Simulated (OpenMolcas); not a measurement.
# Tc⁴⁺ among point charges: CASSCF and CASPT2 levels and susceptibility

How does a field of 6 point charges split the states of Tc⁴⁺, and what χT follows?

The numbers are computed with OpenMolcas 26.06 (state-averaged CASSCF and CASPT2, spin-orbit coupling by RASSI with atomic mean-field integrals), except any that are marked as measured or tabulated.

**1. Starting point**

- Species: Tc⁴⁺ (technetium, Z = 43, 39 electrons)
- Basis: ANO-RCC-VDZP [6s5p3d1f], 43 functions
- Scalar Hamiltonian: DKH2, point nucleus
- Inactive shells: 1s 2s 2p 3s 3p 3d 4s 4p
- Active space: 3 electrons in 5 orbitals (4d)
- Some configurations of this space: 4d3
- Orbitals: optimised for each spin and parity, averaged over all roots

The outer shells:

4d3
```
4d [↑ ][↑ ][↑ ][  ][  ]
```

The ion sits among 6 point charges of -1.7 e arranged as an octahedron (Oh), 2.01 Å from the ion.

The work runs as a chain of OpenMolcas steps in one folder; each step below is one input file. Labels, J, g values, rates, χT and fits are worked out afterwards by a script from the matrices that RASSI stores. The input lists half of the charges; inversion (Group=XYZ) makes the rest.

**2. Basis and integrals**

Contents of a.inp:

```
&GATEWAY
Coord
1

Tc 0.0 0.0 0.0
Basis=ANO-RCC-VDZP
Group=XYZ
NoMove
AngMom=0.0 0.0 0.0
AMFI
XField
3 Angstrom 0
2.010000 0.000000 0.000000 -1.700000
0.000000 2.010000 0.000000 -1.700000
0.000000 0.000000 2.010000 -1.700000
&SEWARD
```

On the command line:

```console
OMP_NUM_THREADS=1 MOLCAS_MEM=1689 MOLCAS_PROJECT=a pymolcas a.inp > a.log
```

The log of the run:

```text
Basis set label: TC.ANO-RCC...6S5P3D1F.

      Electronic valence basis set:
      ------------------
      Associated Effective Charge  43.000000 au
      Associated Actual Charge     43.000000 au
      Nuclear Model: Point charge

      Shell  nPrim  nBasis  Cartesian Spherical Contaminant
         s      21       6        X
         p      18       5        X
         d      13       3                 X
         f       6       1                 X
                  Relativistic Douglas-Kroll-Hess integrals:
                    - DKH order of Hamiltonian: 2
                    - DKH order of Properties : 0
                  Atomic mean-field integrals
```

**3. CASSCF: quartets of even parity, 10 roots**

Contents of a.inp:

```
&RASSCF
FileOrb=start.orb
Symmetry=1
Spin=4
nActEl=3 0 0
Inactive=9 9
Ras2=5 0
CIRoot=10 10 1
SDav=10
CIMx=300
Iter=120 100
PrWF=0.3
OrbListing=Nothing
MaxOrb=0
>>> COPY $Project.JobIph JOB001
```

start.orb holds the contracted functions of the basis, ordered by shell, or the orbitals of the step before.

The log of the run:

```text
Wave function specifications:
      -----------------------------

      Number of closed shell electrons          36
      Number of electrons in active shells       3
      Max number of holes in RAS1 space          0
      Max nr of electrons in RAS3 space          0
      Number of inactive orbitals               18
      Number of active orbitals                  5
      Number of secondary orbitals              20
      Spin quantum number                      1.5
      State symmetry                             1
Orbital specifications:
      -----------------------

      Symmetry species                           1   2
                                                ag  au
      Frozen orbitals                            0   0
      Inactive orbitals                          9   9
      Active orbitals                            5   0
      RAS1 orbitals                              0   0
      RAS2 orbitals                              5   0
      RAS3 orbitals                              0   0
      Secondary orbitals                         7  13
      Deleted orbitals                           0   0
      Number of basis functions                 21  22
      Number of CSFs                            10
      Number of root(s) required                10
      Iter CI   SX   CI       RASSCF       Energy    max ROT     max BLB   max BLB  Level Ln srch  Step   QN
          iter iter root      energy       change     param      element    value   shift minimum  type update
 Nr of preliminary CI iterations:   1
      Total energies have been shifted. Add                -4000.00 au
        1   1    6    0  -289.64855456    0.00E+00   2.21E-01*   7  13 2 -3.11E-01*  0.20   0.00    SX    NO
        2   1    5    0  -289.88165306   -2.33E-01*  1.75E-02    9  15 2  6.94E-02*  0.30   0.00    SX    NO
        3   1    5    0  -289.88562890   -3.98E-03*  5.10E-03    8  14 2  5.70E-03*  0.29   0.00    SX    NO
        4   1    4    0  -289.88574218   -1.13E-04*  4.95E-04    8  14 2  2.48E-03*  0.30   0.00    SX    NO
        5   1    4    0  -289.88574627   -4.09E-06*  2.03E-04    8  14 2  3.11E-04*  0.30   1.20    QN   YES
        6   1    3    0  -289.88574644   -1.70E-07*  1.17E-05    4  13 2 -1.90E-05   0.30   0.98    QN   YES
        7   1    3    0  -289.88574644   -5.26E-10   8.41E-07    9  15 2 -1.98E-06   0.30   1.02    QN   YES
      Convergence after  7 iterations
        8   1    3    0  -289.88574644    9.09E-13   8.41E-07    9  12 2 -2.45E-07   0.30   1.02    QN   YES
      Natural orbitals and occupation numbers for root  1
      sym 1:   1.000000   1.000000   0.000000   1.000000   0.000000
      Natural orbitals and occupation numbers for root  2
      sym 1:   0.210111   1.000000   0.210111   0.789889   0.789889
      Natural orbitals and occupation numbers for root  3
      sym 1:   1.000000   0.295884   0.704116   0.704116   0.295884
::    RASSCF root number  1 Total energy:  -4289.94624263
::    RASSCF root number  2 Total energy:  -4289.91139775
::    RASSCF root number  3 Total energy:  -4289.91139775
::    RASSCF root number  4 Total energy:  -4289.91139775
::    RASSCF root number  5 Total energy:  -4289.88753114
::    RASSCF root number  6 Total energy:  -4289.88753114
::    RASSCF root number  7 Total energy:  -4289.88753114
::    RASSCF root number  8 Total energy:  -4289.83814503
::    RASSCF root number  9 Total energy:  -4289.83814503
::    RASSCF root number 10 Total energy:  -4289.83814503
```

**4. Reference wave functions, doublets of even parity, 40 roots**

Contents of a.inp:

```
&RASSCF
FileOrb=start.orb
Symmetry=1
Spin=2
nActEl=3 0 0
Inactive=9 9
Ras2=5 0
CIRoot=40 40 1
SDav=40
CIMx=300
Iter=120 100
PrWF=0.3
OrbListing=Nothing
MaxOrb=0
>>> COPY $Project.JobIph JOB002
```

On the command line:

```console
OMP_NUM_THREADS=1 MOLCAS_MEM=1689 MOLCAS_PROJECT=a pymolcas a.inp > a.log
```

The log of the run:

```text
Wave function specifications:
      -----------------------------

      Number of closed shell electrons          36
      Number of electrons in active shells       3
      Max number of holes in RAS1 space          0
      Max nr of electrons in RAS3 space          0
      Number of inactive orbitals               18
      Number of active orbitals                  5
      Number of secondary orbitals              20
      Spin quantum number                      0.5
      State symmetry                             1
Orbital specifications:
      -----------------------

      Symmetry species                           1   2
                                                ag  au
      Frozen orbitals                            0   0
      Inactive orbitals                          9   9
      Active orbitals                            5   0
      RAS1 orbitals                              0   0
      RAS2 orbitals                              5   0
      RAS3 orbitals                              0   0
      Secondary orbitals                         7  13
      Deleted orbitals                           0   0
      Number of basis functions                 21  22
      Number of CSFs                            40
      Number of root(s) required                40
      Iter CI   SX   CI       RASSCF       Energy    max ROT     max BLB   max BLB  Level Ln srch  Step   QN
          iter iter root      energy       change     param      element    value   shift minimum  type update
 Nr of preliminary CI iterations:   1
      Total energies have been shifted. Add                -4000.00 au
        1   1    4    0  -289.79080386    0.00E+00  -9.30E-03   13  20 1 -6.03E-03*  0.29   0.00    SX    NO
        2   1    4    0  -289.79119978   -3.96E-04*  6.52E-04    7  13 2 -4.11E-03*  0.28   0.00    SX    NO
        3   1    4    0  -289.79121238   -1.26E-05*  2.87E-04    7  13 2 -3.78E-04*  0.28   0.00    SX    NO
        4   1    4    0  -289.79121291   -5.28E-07*  4.06E-05    7  13 2 -1.50E-04*  0.28   0.00    SX    NO
        5   1    3    0  -289.79121293   -2.39E-08*  1.55E-05    7  13 2 -2.15E-05   0.28   1.25    QN   YES
        6   1    2    0  -289.79121293   -1.18E-09   5.45E-07    6  15 2  1.37E-06   0.28   0.98    QN   YES
      Convergence after  6 iterations
        7   1    2    0  -289.79121293    6.37E-12   5.45E-07    7  13 2  2.18E-07   0.28   0.98    QN   YES
      Natural orbitals and occupation numbers for root  1
      sym 1:   0.941746   0.964306   0.060210   1.008734   0.025003
      Natural orbitals and occupation numbers for root  2
      sym 1:   1.001445   0.978885   0.025003   0.934457   0.060210
      Natural orbitals and occupation numbers for root  3
      sym 1:   0.939084   0.967947   0.041163   0.996417   0.055389
::    RASSCF root number  1 Total energy:  -4289.87006295
::    RASSCF root number  2 Total energy:  -4289.87006295
::    RASSCF root number  3 Total energy:  -4289.86637263
::    RASSCF root number  4 Total energy:  -4289.86637263
::    RASSCF root number  5 Total energy:  -4289.86637263
::    RASSCF root number  6 Total energy:  -4289.84550952
::    RASSCF root number  7 Total energy:  -4289.84449773
::    RASSCF root number  8 Total energy:  -4289.84449773
::    RASSCF root number  9 Total energy:  -4289.84449773
::    RASSCF root number 10 Total energy:  -4289.83261239
::    RASSCF root number 11 Total energy:  -4289.83261239
::    RASSCF root number 12 Total energy:  -4289.83261239
::    RASSCF root number 13 Total energy:  -4289.82953740
::    RASSCF root number 14 Total energy:  -4289.82953740
::    RASSCF root number 15 Total energy:  -4289.82953740
::    RASSCF root number 16 Total energy:  -4289.82101384
::    RASSCF root number 17 Total energy:  -4289.82101384
::    RASSCF root number 18 Total energy:  -4289.80911166
::    RASSCF root number 19 Total energy:  -4289.80911166
::    RASSCF root number 20 Total energy:  -4289.80911166
::    RASSCF root number 21 Total energy:  -4289.79492272
::    RASSCF root number 22 Total energy:  -4289.79492272
::    RASSCF root number 23 Total energy:  -4289.79492272
::    RASSCF root number 24 Total energy:  -4289.79117531
::    RASSCF root number 25 Total energy:  -4289.79117531
::    RASSCF root number 26 Total energy:  -4289.79117531
::    RASSCF root number 27 Total energy:  -4289.76775682
::    RASSCF root number 28 Total energy:  -4289.76775682
::    RASSCF root number 29 Total energy:  -4289.76317098
::    RASSCF root number 30 Total energy:  -4289.75981217
```

**5. RASSI: spin-orbit coupling between the states**

Contents of a.inp:

```
&RASSI
NrOfJobIphs=2 10 40
1 2 3 4 5 6 7 8 9 10
1 2 3 4 5 6 7 8 9 10 11 12 13 14 15 16 17 18 19 20 21 22 23 24 25 26 27
28 29 30 31 32 33 34 35 36 37 38 39 40
IphNames
JOB001
JOB002
EJob
SpinOrbit
DIPRint=1.0
SOCoupling=1000.0
Subsets=2
Property=9
'ANGMOM' 1 'ANGMOM' 2 'ANGMOM' 3 'MLTPL  1' 1 'MLTPL  1' 2 'MLTPL  1' 3
'AMFI' 1 'AMFI' 2 'AMFI' 3
SOProperty=3
'ANGMOM' 1 'ANGMOM' 2 'ANGMOM' 3
```

On the command line:

```console
OMP_NUM_THREADS=1 MOLCAS_MEM=1689 MOLCAS_PROJECT=a pymolcas a.inp > a.log
```

The log of the run:

```text
SPIN-FREE ENERGIES:
  (Shifted by EMIN (a.u.) =      -4289.9462426292)

 SF State       Relative EMIN(au)   Rel lowest level(eV)    D:o, cm**(-1)      L_eff

     1             0.0000000000        0.0000000000              0.0000         3.0
     2             0.0348448773        0.9481774150           7647.5666         3.0
     3             0.0348448773        0.9481774150           7647.5666         3.0
     4             0.0348448773        0.9481774150           7647.5666         3.0
     5             0.0587114914        1.5976210706          12885.6829         2.9
     6             0.0587114914        1.5976210706          12885.6829         2.9
     7             0.0587114914        1.5976210706          12885.6829         2.9
    11             0.0761796830        2.0729547781          16719.5078         4.0
    12             0.0761796830        2.0729547781          16719.5078         4.0
    13             0.0798699974        2.1733733491          17529.4382         4.0
    14             0.0798699974        2.1733733491          17529.4382         4.0
    15             0.0798699974        2.1733733491          17529.4382         4.0
    16             0.1007331105        2.7410875774          22108.3623         4.0
    17             0.1017448972        2.7686196972          22330.4238         3.6
    18             0.1017448972        2.7686196972          22330.4238         3.6
    19             0.1017448972        2.7686196972          22330.4238         3.6
     8             0.1080975952        2.9414854154          23724.6799         1.3
     9             0.1080975952        2.9414854154          23724.6799         1.3
    10             0.1080975952        2.9414854154          23724.6799         1.3
    20             0.1136302408        3.0920363705          24938.9552         4.5
    21             0.1136302408        3.0920363705          24938.9552         4.5
    22             0.1136302408        3.0920363705          24938.9552         4.5
    23             0.1167052269        3.1757110061          25613.8367         4.0
    24             0.1167052269        3.1757110061          25613.8367         4.0
    25             0.1167052269        3.1757110061          25613.8367         4.0
    26             0.1252287926        3.4076490444          27484.5431         3.8
    27             0.1252287926        3.4076490444          27484.5431         3.8
    28             0.1371309657        3.7315236753          30096.7682         3.4
    29             0.1371309657        3.7315236753          30096.7682         3.4
    30             0.1371309657        3.7315236753          30096.7682         3.4
    31             0.1513199068        4.1176244307          33210.8808         4.8
    32             0.1513199068        4.1176244307          33210.8808         4.8
    33             0.1513199068        4.1176244307          33210.8808         4.8
    34             0.1550673179        4.2195966802          34033.3424         3.2
    35             0.1550673179        4.2195966802          34033.3424         3.2
    36             0.1550673179        4.2195966802          34033.3424         3.2
    37             0.1784858139        4.8568464227          39173.1082         3.7
    38             0.1784858139        4.8568464227          39173.1082         3.7
    39             0.1830716495        4.9816333647          40179.5828         3.0
    40             0.1864304600        5.0730312562          40916.7565         3.0
Eigenvalues of complex Hamiltonian:
   -----------------------------------
  (Shifted by EMIN (a.u.) =      -4289.9462426292)

 SO State       Relative EMIN(au)   Rel lowest level(eV)    D:o, cm**(-1)     J-value

     1            -0.0017538346        0.0000000000              0.0000         2.5
     2            -0.0017538346        0.0000000000              0.0000         2.5
     3            -0.0017538346        0.0000000000              0.0000         2.5
     4            -0.0017538346        0.0000000000              0.0000         2.5
     5             0.0321652526        0.9229853833           7444.3792         2.4
     6             0.0321652526        0.9229853833           7444.3792         2.4
     7             0.0324732179        0.9313655471           7511.9697         2.4
     8             0.0324732179        0.9313655471           7511.9697         2.4
     9             0.0324732179        0.9313655471           7511.9697         2.4
    10             0.0324732179        0.9313655471           7511.9697         2.4
    11             0.0342341980        0.9792842560           7898.4602         2.8
    12             0.0342341980        0.9792842560           7898.4602         2.7
    13             0.0342341980        0.9792842560           7898.4602         2.9
    14             0.0342341980        0.9792842560           7898.4602         2.7
    15             0.0353666212        1.0100990608           8146.9984         2.9
    16             0.0353666212        1.0100990608           8146.9984         2.9
    17             0.0550109963        1.5446497406          12458.4404         2.4
    18             0.0550109963        1.5446497406          12458.4404         2.4
    19             0.0563767974        1.5818150809          12758.1990         2.9
    20             0.0563767974        1.5818150809          12758.1990         2.6
    21             0.0563767974        1.5818150809          12758.1990         2.6
    22             0.0563767974        1.5818150809          12758.1990         2.9
    23             0.0598222019        1.6755693150          13514.3779         3.5
    24             0.0598222019        1.6755693150          13514.3779         3.5
    25             0.0598222019        1.6755693151          13514.3779         2.6
    26             0.0598222019        1.6755693151          13514.3779         2.6
    27             0.0626610330        1.7528178430          14137.4293         3.3
    28             0.0626610330        1.7528178430          14137.4293         3.3
    29             0.0751672445        2.0931291957          16882.2255         3.2
    30             0.0751672445        2.0931291957          16882.2255         2.9
    31             0.0751672445        2.0931291957          16882.2255         2.9
    32             0.0751672445        2.0931291957          16882.2255         3.2
    33             0.0797373745        2.2174887681          17885.2531         3.8
    34             0.0797373745        2.2174887681          17885.2531         3.8
    35             0.0797373745        2.2174887685          17885.2531         3.0
    36             0.0797373745        2.2174887685          17885.2531         3.0
    37             0.0801621338        2.2290470577          17978.4770         2.9
    38             0.0801621338        2.2290470577          17978.4770         2.9
    39             0.1010299556        2.7968894155          22558.4345         2.6
    40             0.1010299556        2.7968894155          22558.4345         2.6
    41             0.1010299556        2.7968894156          22558.4345         2.7
Weights of the five most important spin-orbit-free states for each spin-orbit state.

 SO State  Total energy (au)           Spin-free states, spin, and weights
 -------------------------------------------------------------------------------------------------------
    1        -0.001754       1 1.5  0.9604    4 1.5  0.0186    2 1.5  0.0092    3 1.5  0.0063   18 0.5  0.0024
    2        -0.001754       1 1.5  0.9604    3 1.5  0.0148    2 1.5  0.0142    4 1.5  0.0050   19 0.5  0.0025
    3        -0.001754       1 1.5  0.9604    4 1.5  0.0160    3 1.5  0.0107    2 1.5  0.0074   18 0.5  0.0022
    4        -0.001754       1 1.5  0.9604    2 1.5  0.0146    3 1.5  0.0136    4 1.5  0.0059   19 0.5  0.0025
    5         0.032165       2 1.5  0.3272    4 1.5  0.3272    3 1.5  0.3272    7 1.5  0.0050    5 1.5  0.0050
    6         0.032165       2 1.5  0.3272    4 1.5  0.3272    3 1.5  0.3272    7 1.5  0.0050    5 1.5  0.0050
    7         0.032473       4 1.5  0.4512    2 1.5  0.2280    3 1.5  0.2048    7 1.5  0.0324    6 1.5  0.0268
    8         0.032473       3 1.5  0.4056    4 1.5  0.3081    2 1.5  0.1703    6 1.5  0.0327    5 1.5  0.0298
    9         0.032473       3 1.5  0.3711    2 1.5  0.3047    4 1.5  0.2082    7 1.5  0.0295    6 1.5  0.0247
   10         0.032473       2 1.5  0.4757    4 1.5  0.2111    3 1.5  0.1971    5 1.5  0.0315    7 1.5  0.0266
   11         0.034234       2 1.5  0.3380    4 1.5  0.3260    3 1.5  0.2852    1 1.5  0.0179    7 1.5  0.0090
   12         0.034234       2 1.5  0.3299    4 1.5  0.3130    3 1.5  0.3064    1 1.5  0.0179    6 1.5  0.0107
```

Time for these steps: 12 s (1 thread, shared host).

Spin-free states, with their symmetry labels:

| state | degeneracy | E (cm-1) | free-ion L (%) |
| --- | --- | --- | --- |
| 4A2 | 1 | 0 | F (100) |
| 4T2 | 3 | 7648 | F (100) |
| 4T1 | 3 | 12886 | F (91) |
| 2E | 2 | 16720 | G (70) |
| 2T1 | 3 | 17529 | G (54) |
| 2A1 | 1 | 22108 | G (100) |
| 2T2 | 3 | 22330 | G (44) |
| 4T1 | 3 | 23725 | P (91) |
| 2T2 | 3 | 24939 | H (57) |
| 2T1 | 3 | 25614 | H (51) |
| 2E | 2 | 27485 | H (51) |
| 2T1 | 3 | 30097 | P (49) |
| 2T1 | 3 | 33211 | H (77) |
| 2T2 | 3 | 34033 | D (62) |
| 2E | 2 | 39173 | D (42) |
| 2A2 | 1 | 40180 | F (100) |
| 2T2 | 3 | 40917 | F (91) |
| 2T1 | 3 | 44346 | F (90) |
| 2E | 2 | 61193 | D (97) |
| 2T2 | 3 | 63508 | D (93) |

With spin-orbit coupling:

```csv
E (cm-1),Degeneracy,Label,2S+1,g
0.0,4,Γ8,4,
7444,2,Γ7,4,2.40 2.40 2.40
7512,4,Γ8,4,
7898,4,Γ8,4,
8147,2,Γ6,4,2.65 2.65 2.65
12458,2,Γ7,4,0.52 0.52 0.52
12758,4,Γ8,4,
13514,4,Γ8,4,
14137,2,Γ6,4,4.36 4.36 4.36
16882,4,Γ8,2,
17885,4,Γ8,2,
17978,2,Γ6,2,0.37 0.37 0.37
22558,4,Γ8,2,
22616,2,Γ6,2,3.22 3.22 3.22
22744,2,Γ7,2,0.68 0.68 0.68
23210,4,Γ8,4,
23415,2,Γ6,4,2.39 2.39 2.39
24331,4,Γ8,4,
24405,2,Γ7,4,2.23 2.23 2.23
25296,4,Γ8,2,
25402,2,Γ6,2,0.74 0.74 0.74
25579,2,Γ7,2,2.41 2.41 2.41
26906,4,Γ8,2,
28243,4,Γ8,2,
```

Principal g values are given for doublets only; a zero marks a field direction without first-order Zeeman splitting.

Powder χT (cm³ K/mol): 1.21 at 2 K, 1.21 at 5 K, 1.21 at 10 K, 1.21 at 20 K, 1.22 at 50 K, 1.23 at 100 K, 1.24 at 150 K, 1.26 at 200 K, 1.27 at 250 K, 1.28 at 300 K.

A ligand-field fit to the states below 45000 cm-1 gives 10Dq = 7911 cm-1, B = 899 cm-1 and C = 3678 cm-1 (C/B = 4.09), with a deviation of 102 cm-1.

(Continued in part 2 of 2.)

Of two timed runs behind this, the shorter took 2.6 s of wall time and the longer 12 s, on one thread (processor not recorded).
